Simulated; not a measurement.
# Sb3Pb: densities and their differences

For Sb3Pb at its listed geometry, this session asks how the density differs from that of free atoms, which states sit where, how expansion changes the bonding charge and how the functional moves the density.

Method: DFT PBE, scalar-relativistic, plane waves, PAW.

## Step 1: The starting structure

Symmetry: P6_3/mmc, No. 194, hexagonal system. Conventional cell: a = 6.771 Å, b = 6.771 Å, c = 5.842 Å, α = 90.00°, β = 90.00°, γ = 120.00°. Sb (site symmetry mm2) is surrounded by 8 Sb at 3.28 to 3.49 Å and 4 Pb at 3.39 to 3.55 Å. Around Pb (site symmetry -6m2) lie 12 Sb at 3.39 to 3.55 Å.

As a file:

```cif
data_structure
_symmetry_space_group_name_H-M 'P 1'
_symmetry_Int_Tables_number 1
_cell_length_a 6.7711
_cell_length_b 6.7711
_cell_length_c 5.8423
_cell_angle_alpha 90.000
_cell_angle_beta 90.000
_cell_angle_gamma 120.000
_cell_volume 231.97
loop_
_atom_site_label
_atom_site_type_symbol
_atom_site_fract_x
_atom_site_fract_y
_atom_site_fract_z
_atom_site_occupancy
Sb1 Sb 0.32270 0.16135 0.75000 1
Sb2 Sb 0.83865 0.16135 0.75000 1
Sb3 Sb 0.83865 0.67730 0.75000 1
Sb4 Sb 0.67730 0.83865 0.25000 1
Sb5 Sb 0.16135 0.83865 0.25000 1
Sb6 Sb 0.16135 0.32270 0.25000 1
Pb1 Pb 0.66667 0.33333 0.25000 1
Pb2 Pb 0.33333 0.66667 0.75000 1
```

The structure comes from the Materials Project (structure only).

## Step 2: Self-consistent density

input.yaml

```yaml
crystal:
  lattice:
    - [6.7711335426, 0.0, 0.0]
    - [-3.3855667713, 5.8639736603, 0.0]
    - [0.0, 0.0, 5.84229]
  atoms:
    - { symbol: Sb, position: [0.322696, 0.161348, 0.75] }
    - { symbol: Sb, position: [0.838652, 0.161348, 0.75] }
    - { symbol: Sb, position: [0.838652, 0.677304, 0.75] }
    - { symbol: Sb, position: [0.677304, 0.838652, 0.25] }
    - { symbol: Sb, position: [0.161348, 0.838652, 0.25] }
    - { symbol: Sb, position: [0.161348, 0.322696, 0.25] }
    - { symbol: Pb, position: [0.66666667, 0.33333333, 0.25] }
    - { symbol: Pb, position: [0.33333333, 0.66666667, 0.75] }
basis:
  ecutwfc: 420
  fft_grid_basis: typed
kpoints:
  mp_grid: { grid: [6, 6, 6] }
hamiltonian:
  xc: pbe
  pseudopotentials: { kind: paw }
scf:
  occupations: { method: gaussian, width: 0.05 }
output:
  forces: true
  stress: true
  eigenvalues: true
  bader: true
  write_density: true
  volumetric_format: npy
  elf: true
```

Run with:

```bash
$ dft run input.yaml --threads 2 --pin off --max-ram 4096MiB --backend cpu --events-out ev --progress --plain --runs-dir out
```

Output, shortened:

```text
Warning: RAYON_NUM_THREADS=2 ignored (pool sized by the plan → 2); use --threads N
[...]
Pseudopotentials: kind: paw
Pseudopotential: Sb, paw, valence charge 15, recommended cutoff 420 eV (normal), Sb.paw
Pseudopotential: Pb, paw, valence charge 14, recommended cutoff 420 eV (normal), Pb.paw
Functional definition: PBE
[...]
Crystal: 8 atoms, lattice volume = 231.972 Å³
Basis set: ecut = 420 eV, 4543 PW (Γ), exchange–correlation on 96×96×80 points (8 copies of the dense FFT grid, shifted against one another)
Bands: 71, of which v1, the nominal top of the filled ones, is band 59 counted from 1 (58 counted from 0)
Symmetry: 24 space group operations
Space group: P63/mmc (ITA 194), of the structure as read, at distance tolerance 6.1e-5 Å
k-points: 28 of 216
[...]
SCF iter   1: F=—  HF=-62718.310603 eV  |F-HF|=—  |Δ(HF+E_count)|=         —  Δρ=1.49e-3  dr2=5.77e-3  ethr=1.77e-3  ⟨swp⟩=7.7  Hψ=8043  notcnv=0  defer=14
[...]
SCF iter   6: F=-62718.305288 eV  HF=-62718.305288 eV  |F-HF|=4.42e-8  |Δ(HF+E_count)|=   1.03e-6  Δρ=5.86e-6  dr2=9.55e-8  ethr=8.47e-11  ⟨swp⟩=9.7  Hψ=11231  notcnv=0
[...]
SCF converged after 6 iterations
Free energy (F): -62718.305288 eV
[...]
E sigma→0 (E₀):  -62718.301664 eV
Entropy (-TS):   -0.007249 eV (-0.906 meV/atom)
Fermi energy:    10.819005 eV
[...]
--- Forces (eV/Å), atoms counted from 1 ---
  atom   1  Sb     0.00920904     0.00531684     0.00000000
  atom   2  Sb    -0.00920904     0.00531684     0.00000000
  atom   3  Sb     0.00000000    -0.01063368    -0.00000000
  atom   4  Sb    -0.00920904    -0.00531684    -0.00000000
  atom   5  Sb     0.00920904    -0.00531684    -0.00000000
  atom   6  Sb     0.00000000     0.01063368     0.00000000
  atom   7  Pb    -0.00000000     0.00000000     0.00000000
  atom   8  Pb     0.00000000    -0.00000000    -0.00000000
[...]
--- Stress (GPa, compression-positive) ---
       -0.071790      -0.000000       0.000000
       -0.000000      -0.071790       0.000000
        0.000000       0.000000      -0.364182
  P = ⅓ Tr σ = -0.1693 GPa (-1.693 kbar)
--- Band table (eV; the first three rows and the last of 28) ---
[...]
--- Bader charges: 8 sites ---
  site symbol  charge [e]  shift [e]
     0     Sb     -0.1122     0.0000
     1     Sb     -0.1122     0.0000
     2     Sb     -0.1122     0.0000
     3     Sb     -0.1122     0.0000
     4     Sb     -0.1122     0.0000
     5     Sb     -0.1122     0.0000
     6     Pb      0.3365     0.0000
     7     Pb      0.3365     0.0000
  estimated error of the sums over rays = 2.0e-4 e
```

Run time: 63 s. Hardware: 2 threads of Arm Neoverse N1, shared host; peak memory 0.72 GiB.

## Step 3: Density, ELF and deformation density

Density in a lattice plane of the grid's cell (edges 6.77 and 6.77 Å, at 0.250 of the third edge), which holds Sb and Pb.

Values in e/Å³, 12 rows by 12 columns:
```
 0.20  0.69  5.20  3.81  0.51  0.15  0.15  0.51  3.81  5.20  0.69  0.20
 0.43  5.20 22.53  2.86  0.31  0.13  0.31  2.86 22.53  5.20  0.43  0.19
 0.62  3.81  2.86  0.46  0.14  0.14  0.46  2.86  3.81  0.62  0.19  0.19
 0.37  0.51  0.31  0.14  0.09  0.14  0.31  0.51  0.37  0.17  0.11  0.17
 0.16  0.15  0.13  0.14  0.14  0.13  0.15  0.16  0.14  0.15  0.15  0.14
 0.10  0.15  0.31  0.46  0.31  0.15  0.10  0.15  0.41  0.72  0.41  0.15
 0.16  0.51  2.86  2.86  0.51  0.16  0.15  0.72  3.71  3.71  0.72  0.15
 0.37  3.81 22.53  3.81  0.37  0.14  0.41  3.71 10.32  3.71  0.41  0.14
 0.62  5.20  5.20  0.62  0.17  0.15  0.72  3.71  3.71  0.72  0.15  0.17
 0.43  0.69  0.43  0.19  0.11  0.15  0.41  0.72  0.41  0.15  0.11  0.19
 0.20  0.20  0.19  0.19  0.17  0.14  0.15  0.15  0.14  0.17  0.19  0.19
 0.14  0.20  0.43  0.62  0.37  0.16  0.10  0.16  0.37  0.62  0.43  0.20
```
Columns run along the first of these edges and rows up along the second, over one cell in 12 and 12 even steps from the bottom left corner. Atoms in the plane (fractional): Sb at (0.68, 0.84), Sb at (0.16, 0.84), Sb at (0.16, 0.32), Pb at (0.67, 0.33).

ELF in the same plane.

Ten even steps from ' ' (0.00) to '@' (0.49):
```
##%%%%##++====##%%@@%%++**@@@@%%**====**##%%%%##
@@%%**::    ..**%%@@##**%%@@##==..    ==##%%%%##
%%**::      ::##%%%%**##@@##==        ++##%%%%%%
##++      ..**%%@@**++%%%%**::      ==##%%%%%%%%
##++::..--**%%%%**==**%%%%**--..::++##%%%%**%%%%
%%##**####%%%%**--==**%%%%####**##%%@@##++++%%@@
@@@@%%@@@@##++==--==**%%@@@@%%@@@@%%**==--==##@@
@@@@@@%%**++++++++++++##%%@@@@%%**++==----==++##
********##%%%%%%%%##********++====++++++++++==++
==++%%@@@@%%%%%%@@@@%%++======**##%%%%%%##**====
**@@@@%%##****##%%@@%%++==++**%%##****%%%%**++==
@@@@##==....::**%%@@##++++##%%++....::##%%**==++
@@##--      ..**%%@@++++**%%++      ::####++==%%
%%++        ==##@@##==++%%##::    ..**%%**==**@@
##++..  ..++##@@%%====**%%##--::--##%%**====%%@@
##**++++**##@@##==--==**%%%%%%%%%%##++==--++%%%%
%%######%%%%##++==--==++**######**++======**%%@@
@@%%%%%%%%######**++====++++++++==++**########%%
######%%%%@@@@@@@@%%**========**%%@@@@@@@@@@%%##
**##%%%%######%%%%@@%%++==++%%@@%%%%######%%%%##
```
Columns run along the first of these edges and rows up along the second, over one cell in 24 and 20 even steps from the bottom left corner. Atoms in the plane (fractional): Sb at (0.68, 0.84), Sb at (0.16, 0.84), Sb at (0.16, 0.32), Pb at (0.67, 0.33).

Both are smooth fields of the valence electrons: close to the nuclei they are not physical.

Outside the cores ELF peaks at 0.50 beside Sb, off the lines to its neighbours, 1.3 Å from Sb.

The reference for the deformation density is the superposition of neutral spherical atoms (taken from a run stopped after its first cycle, not shown).

Deformation density: the crystal less neutral atoms. These are valence pseudo-densities (PAW): inside the atomic spheres they are not the true ones.

Deformation density in a lattice plane of the grid's cell (edges 6.77 and 6.77 Å, at 0.250 of the third edge), which holds Sb and Pb.

Ten even steps from '0' (-23.28 × 10⁻³ e/Å³) to '9' (19.93 × 10⁻³ e/Å³):
```
963112234678875433211479
730365434678753346611589
413765434677533457613798
225644235675324455225896
223432246664223432257875
433333456654333334567765
655556666665545566666666
767777666677767776555677
788875445678877654334567
787643234678775432223457
775433234677653334432357
753344434677533433442467
643455435675334201433577
425775235764244103433676
225652256653244444235665
211113567643233332356765
422357877654333344567887
766899876766544566677999
999987556777667776556899
998642235677777653224689
```
Columns run along the first of these edges and rows up along the second, over one cell in 24 and 20 even steps from the bottom left corner. Atoms in the plane (fractional): Sb at (0.68, 0.84), Sb at (0.16, 0.84), Sb at (0.16, 0.32), Pb at (0.67, 0.33).

**Where does charge go when the atoms form this crystal?**

- Sb–Sb (3.28 Å): Δρ is +0.02 e/Å³ at the midpoint.
- Pb–Sb (3.39 Å): Δρ is +0.008 e/Å³ at the midpoint.
- Outside the cores the largest gain is 0.02 e/Å³, 1.6 Å from an Sb nucleus, and the largest loss 0.02 e/Å³, at the edge of the Sb core regions.
- The rearranged charge, half the integral of |Δρ|, is about 0.09 e an atom.
- Bader charges: Sb −0.11 and Pb +0.34 e.

**Does the calculation give a gap?**

It is a metal at this level of theory.

## Step 4: Energy-resolved densities and projections

The windows are set from the levels of the base run, in eV from its Fermi level.

input.yaml: that of step 2 with these lines changed.

```diff
@@ -24,9 +24,28 @@
   occupations: { method: gaussian, width: 0.05 }
+  n_extra_bands: 8
 output:
   forces: true
-  stress: true
+  stress: false
   eigenvalues: true
-  bader: true
-  write_density: true
+  bader: false
+  write_density: false
   volumetric_format: npy
-  elf: true
+  band_densities:
+    - { e_range: [-0.25, 0.25] }
+    - { e_range: [-1.2, 0.0] }
+    - { e_range: [0.0, 1.2] }
+    - { e_range: [-5.3, -3.52] }
+    - { e_range: [-3.52, -1.76] }
+    - { e_range: [-12.37, -6.96] }
+    - { e_range: [-17.13, -17.02] }
+  dos:
+    e_range: [-30, 8]
+    de: 0.02
+    method: { smearing: { sigma: 0.03, scheme: gaussian } }
+    projected: { site_lists: { Pb: [Pb], Sb: [Sb] } }
+checkpoint:
+  read: start.run
+  write: ck
+  compress: false
+  write_wavefunctions: false
+  write_every: 100000
```

Run with:

```bash
$ dft run input.yaml --threads 2 --pin off --max-ram 4096MiB --backend cpu --events-out ev --progress --plain --runs-dir out
```

Output, shortened:

```text
Warning: RAYON_NUM_THREADS=2 ignored (pool sized by the plan → 2); use --threads N
scf.n_extra_bands = 8 over 59 filled bands (N_el = 118.0): the run solves 67 bands
[...]
Pseudopotentials: kind: paw
Pseudopotential: Sb, paw, valence charge 15, recommended cutoff 420 eV (normal), Sb.paw
Pseudopotential: Pb, paw, valence charge 14, recommended cutoff 420 eV (normal), Pb.paw
Functional definition: PBE
[...]
Crystal: 8 atoms, lattice volume = 231.972 Å³
Basis set: ecut = 420 eV, 4543 PW (Γ), exchange–correlation on 96×96×80 points (8 copies of the dense FFT grid, shifted against one another)
Bands: 67, of which v1, the nominal top of the filled ones, is band 59 counted from 1 (58 counted from 0)
Symmetry: 24 space group operations
Space group: P63/mmc (ITA 194), of the structure as read, at distance tolerance 6.1e-5 Å
k-points: 28 of 216
[...]
  atom   4  Sb    -0.00919819    -0.00531058    -0.00000000
  atom   5  Sb     0.00919819    -0.00531058    -0.00000000
  atom   6  Sb    -0.00000000     0.01062116     0.00000000
  atom   7  Pb    -0.00000000     0.00000000     0.00000000
  atom   8  Pb     0.00000000    -0.00000000    -0.00000000
[...]
--- Band table (eV; the first three rows and the last of 28) ---
[...]
--- Band densities, each state counted as filled ---
  window                                       electrons  max residual (eV)  cut levels
  e_range: [-0.25, 0.25]                        2.018519             1.8e-5           0
  e_range: [-1.2, 0]                            5.740741             2.3e-6           0
  e_range: [0, 1.2]                             6.370370             5.4e-5           0
  e_range: [-5.3, -3.52]                        5.481481             2.3e-6           0
  e_range: [-3.52, -1.76]                       8.555556             2.4e-6           0
  e_range: [-12.37, -6.96]                     16.000000             2.4e-6           0
  e_range: [-17.13, -17.02]                    20.000000             5.5e-7           0
```

It took 48 s on 2 threads of Arm Neoverse N1, shared host; peak memory 0.73 GiB.

| window (eV from the Fermi level) | what it holds | electrons a cell | main Löwdin character |
| --- | --- | --- | --- |
| −17.13 to −17.02 eV | a separate group of bands (semicore or deep states) | 20.00 | Pb 5d (over 95 %) |
| −12.4 to −7.0 eV | a separate group of bands | 16.00 | Sb 5s (60 %), Pb 6s (20 %) and Sb 5p (15 %) |
| −5.3 to −3.5 eV | the lower third of the occupied valence band | 5.48 | Sb 5p (75 %) and Pb 6p (15 %) |
| −3.5 to −1.8 eV | the middle third of the occupied valence band | 8.56 | Sb 5p (75 %), Pb 6p (15 %) and Sb 5s (10 %) |
| −1.2 to 0.0 eV | the filled states just under the Fermi level | 5.74 | Sb 5p (75 %) and Pb 6p (15 %) |
| −0.25 to +0.25 eV | the states at the Fermi level | 2.02 | Sb 5p (75 %) and Pb 6p (20 %) |
| 0.0 to +1.2 eV | the empty states just over the Fermi level | 6.37 | Sb 5p (80 %) and Pb 6p (15 %) |

Density of the states at the Fermi level, scaled to one electron a cell, in a lattice plane of the grid's cell (edges 6.77 and 6.77 Å, at 0.250 of the third edge), which holds Sb and Pb.

Values in 10⁻³ per Å³, 12 rows by 12 columns:
```
 4.93 10.41  4.39  4.21  8.40  5.57  5.57  8.40  4.21  4.39 10.41  4.93
 8.87  4.39 15.46  3.16  6.65  4.89  6.65  3.16 15.46  4.39  8.87  4.01
 9.29  4.21  3.16  6.02  4.12  4.12  6.02  3.16  4.21  9.29  3.81  3.81
 8.66  8.40  6.65  4.12  3.05  4.12  6.65  8.40  8.66  4.30  2  4.30
 5.59  5.57  4.89  4.12  4.12  4.89  5.57  5.59  4.41  3.04  3.04  4.41
 4.17  5.57  6.65  6.02  6.65  5.57  4.17  4.10  4.47  4.16  4.47  4.10
 5.59  8.40  3.16  3.16  8.40  5.59  4.10  4.06  3.61  3.61  4.06  4.10
 8.66  4.21 15.46  4.21  8.66  4.41  4.47  3.61  4.76  3.61  4.47  4.41
 9.29  4.39  4.39  9.29  4.30  3.04  4.16  3.61  3.61  4.16  3.04  4.30
 8.87 10.41  8.87  3.81  2  3.04  4.47  4.06  4.47  3.04  2  3.81
 4.93  4.93  4.01  3.81  4.30  4.41  4.10  4.10  4.41  4.30  3.81  4.01
 2.84  4.93  8.87  9.29  8.66  5.59  4.17  5.59  8.66  9.29  8.87  4.93
```
Columns run along the first of these edges and rows up along the second, over one cell in 12 and 12 even steps from the bottom left corner. Atoms in the plane (fractional): Sb at (0.68, 0.84), Sb at (0.16, 0.84), Sb at (0.16, 0.32), Pb at (0.67, 0.33).

Löwdin projections on the PAW files' atomic orbitals give Sb 5p (75 %) and Pb 6p (20 %). In space (atomic cells sized by Bader volumes) the density divides as Sb about 80 % and Pb about 20 %. The states are spread widely through the cell.

## Step 5: The cell at 120 % of its volume

Fractional coordinates and the k mesh are kept.

input.yaml: that of step 2 with these lines changed.

```diff
@@ -2,5 +2,5 @@
   lattice:
-    - [6.7711335426, 0.0, 0.0]
-    - [-3.3855667713, 5.8639736603, 0.0]
-    - [0.0, 0.0, 5.84229]
+    - [7.1954030821, 0.0, 0.0]
+    - [-3.5977015411, 6.2314018596, 0.0]
+    - [0.0, 0.0, 6.2083595321]
   atoms:
```

Run with:

```bash
$ dft run input.yaml --threads 2 --pin off --max-ram 4096MiB --backend cpu --events-out ev --progress --plain --runs-dir out
```

Output, shortened:

```text
Warning: RAYON_NUM_THREADS=2 ignored (pool sized by the plan → 2); use --threads N
[...]
Pseudopotentials: kind: paw
Pseudopotential: Sb, paw, valence charge 15, recommended cutoff 420 eV (normal), Sb.paw
Pseudopotential: Pb, paw, valence charge 14, recommended cutoff 420 eV (normal), Pb.paw
Functional definition: PBE
[...]
Crystal: 8 atoms, lattice volume = 278.367 Å³
Basis set: ecut = 420 eV, 5397 PW (Γ), exchange–correlation on 100×100×90 points (8 copies of the dense FFT grid, shifted against one another)
Bands: 71, of which v1, the nominal top of the filled ones, is band 59 counted from 1 (58 counted from 0)
Symmetry: 24 space group operations
Space group: P63/mmc (ITA 194), of the structure as read, at distance tolerance 6.5e-5 Å
k-points: 28 of 216
[...]
  atom   2  Sb     0.10954213    -0.06324418     0.00000000
  atom   3  Sb    -0.00000000     0.12648836    -0.00000000
  atom   4  Sb     0.10954213     0.06324418     0.00000000
  atom   5  Sb    -0.10954213     0.06324418    -0.00000000
  atom   6  Sb     0.00000000    -0.12648836     0.00000000
  atom   7  Pb     0.00000000     0.00000000     0.00000000
  atom   8  Pb    -0.00000000    -0.00000000    -0.00000000
[...]
--- Stress (GPa, compression-positive) ---
       -6.651722      -0.000000       0.000000
       -0.000000      -6.651722       0.000000
        0.000000       0.000000      -5.874293
  P = ⅓ Tr σ = -6.3926 GPa (-63.926 kbar)
--- Band table (eV; the first three rows and the last of 28) ---
[...]
--- Bader charges: 8 sites ---
  site symbol  charge [e]  shift [e]
     0     Sb     -0.1333     0.0000
     1     Sb     -0.1333     0.0000
     2     Sb     -0.1333     0.0000
     3     Sb     -0.1333     0.0000
     4     Sb     -0.1333     0.0000
     5     Sb     -0.1333     0.0000
     6     Pb      0.3999     0.0000
     7     Pb      0.3999     0.0000
  estimated error of the sums over rays = 2.3e-4 e
```

Wall time 72 s (2 threads of Arm Neoverse N1, shared host); peak memory 0.8 GiB.

Deformation density at this volume.

Deformation density in a lattice plane of the grid's cell (edges 7.20 and 7.20 Å, at 0.250 of the third edge), which holds Sb and Pb.

Values in 10⁻³ e/Å³, 12 rows by 12 columns:
```
 10.16 -19.09  -1.99  -4.06  -5.55   8.99   8.99  -5.55  -4.06  -1.99 -19.09  10.16
 -6.40  -1.99  -5.79  -5.46  -4.99  10.01  -4.99  -5.46  -5.79  -1.99  -6.40  16.92
 -9.91  -4.06  -5.46 -14.16   4.17   4.17 -14.16  -5.46  -4.06  -9.91   9.83   9.83
  0.14  -5.55  -4.99   4.17   7.79   4.17  -4.99  -5.55   0.14   6.28   8.55   6.28
  8.05   8.99  10.01   4.17   4.17  10.01   8.99   8.05   6.50  -1.59  -1.59   6.50
  9.76   8.99  -4.99 -14.16  -4.99   8.99   9.76   0 -12.72 -14.90 -12.72   0.00
  8.05  -5.55  -5.46  -5.46  -5.55   8.05   0 -13.37   1.82   1.82 -13.37   0.00
  0.14  -4.06  -5.79  -4.06   0.14   6.50 -12.72   1.82 -34.85   1.82 -12.72   6.50
 -9.91  -1.99  -1.99  -9.91   6.28  -1.59 -14.90   1.82   1.82 -14.90  -1.59   6.28
 -6.40 -19.09  -6.40   9.83   8.55  -1.59 -12.72 -13.37 -12.72  -1.59   8.55   9.83
 10.16  10.16  16.92   9.83   6.28   6.50   0   0   6.50   6.28   9.83  16.92
 16.17  10.16  -6.40  -9.91   0.14   8.05   9.76   8.05   0.14  -9.91  -6.40  10.16
```
Columns run along the first of these edges and rows up along the second, over one cell in 12 and 12 even steps from the bottom left corner. Atoms in the plane (fractional): Sb at (0.68, 0.84), Sb at (0.16, 0.84), Sb at (0.16, 0.32), Pb at (0.67, 0.33).

**What does the deformation density say about the bonding?**

- Sb–Sb (3.48 Å): Δρ is +0.02 e/Å³ at the midpoint.
- Pb–Sb (3.60 Å): Δρ is +0.006 e/Å³ at the midpoint.
- Sb–Sb (3.70 Å): Δρ is +0.01 e/Å³ at the midpoint.
- Outside the cores the largest gain is 0.02 e/Å³, 1.7 Å from an Sb nucleus, and the largest loss 0.02 e/Å³, at the edge of the Sb core regions.
- In all about 0.11 e an atom is rearranged against the free atoms.
- Bader charges: Sb −0.13 and Pb +0.40 e.

[end of part 1 of 2]
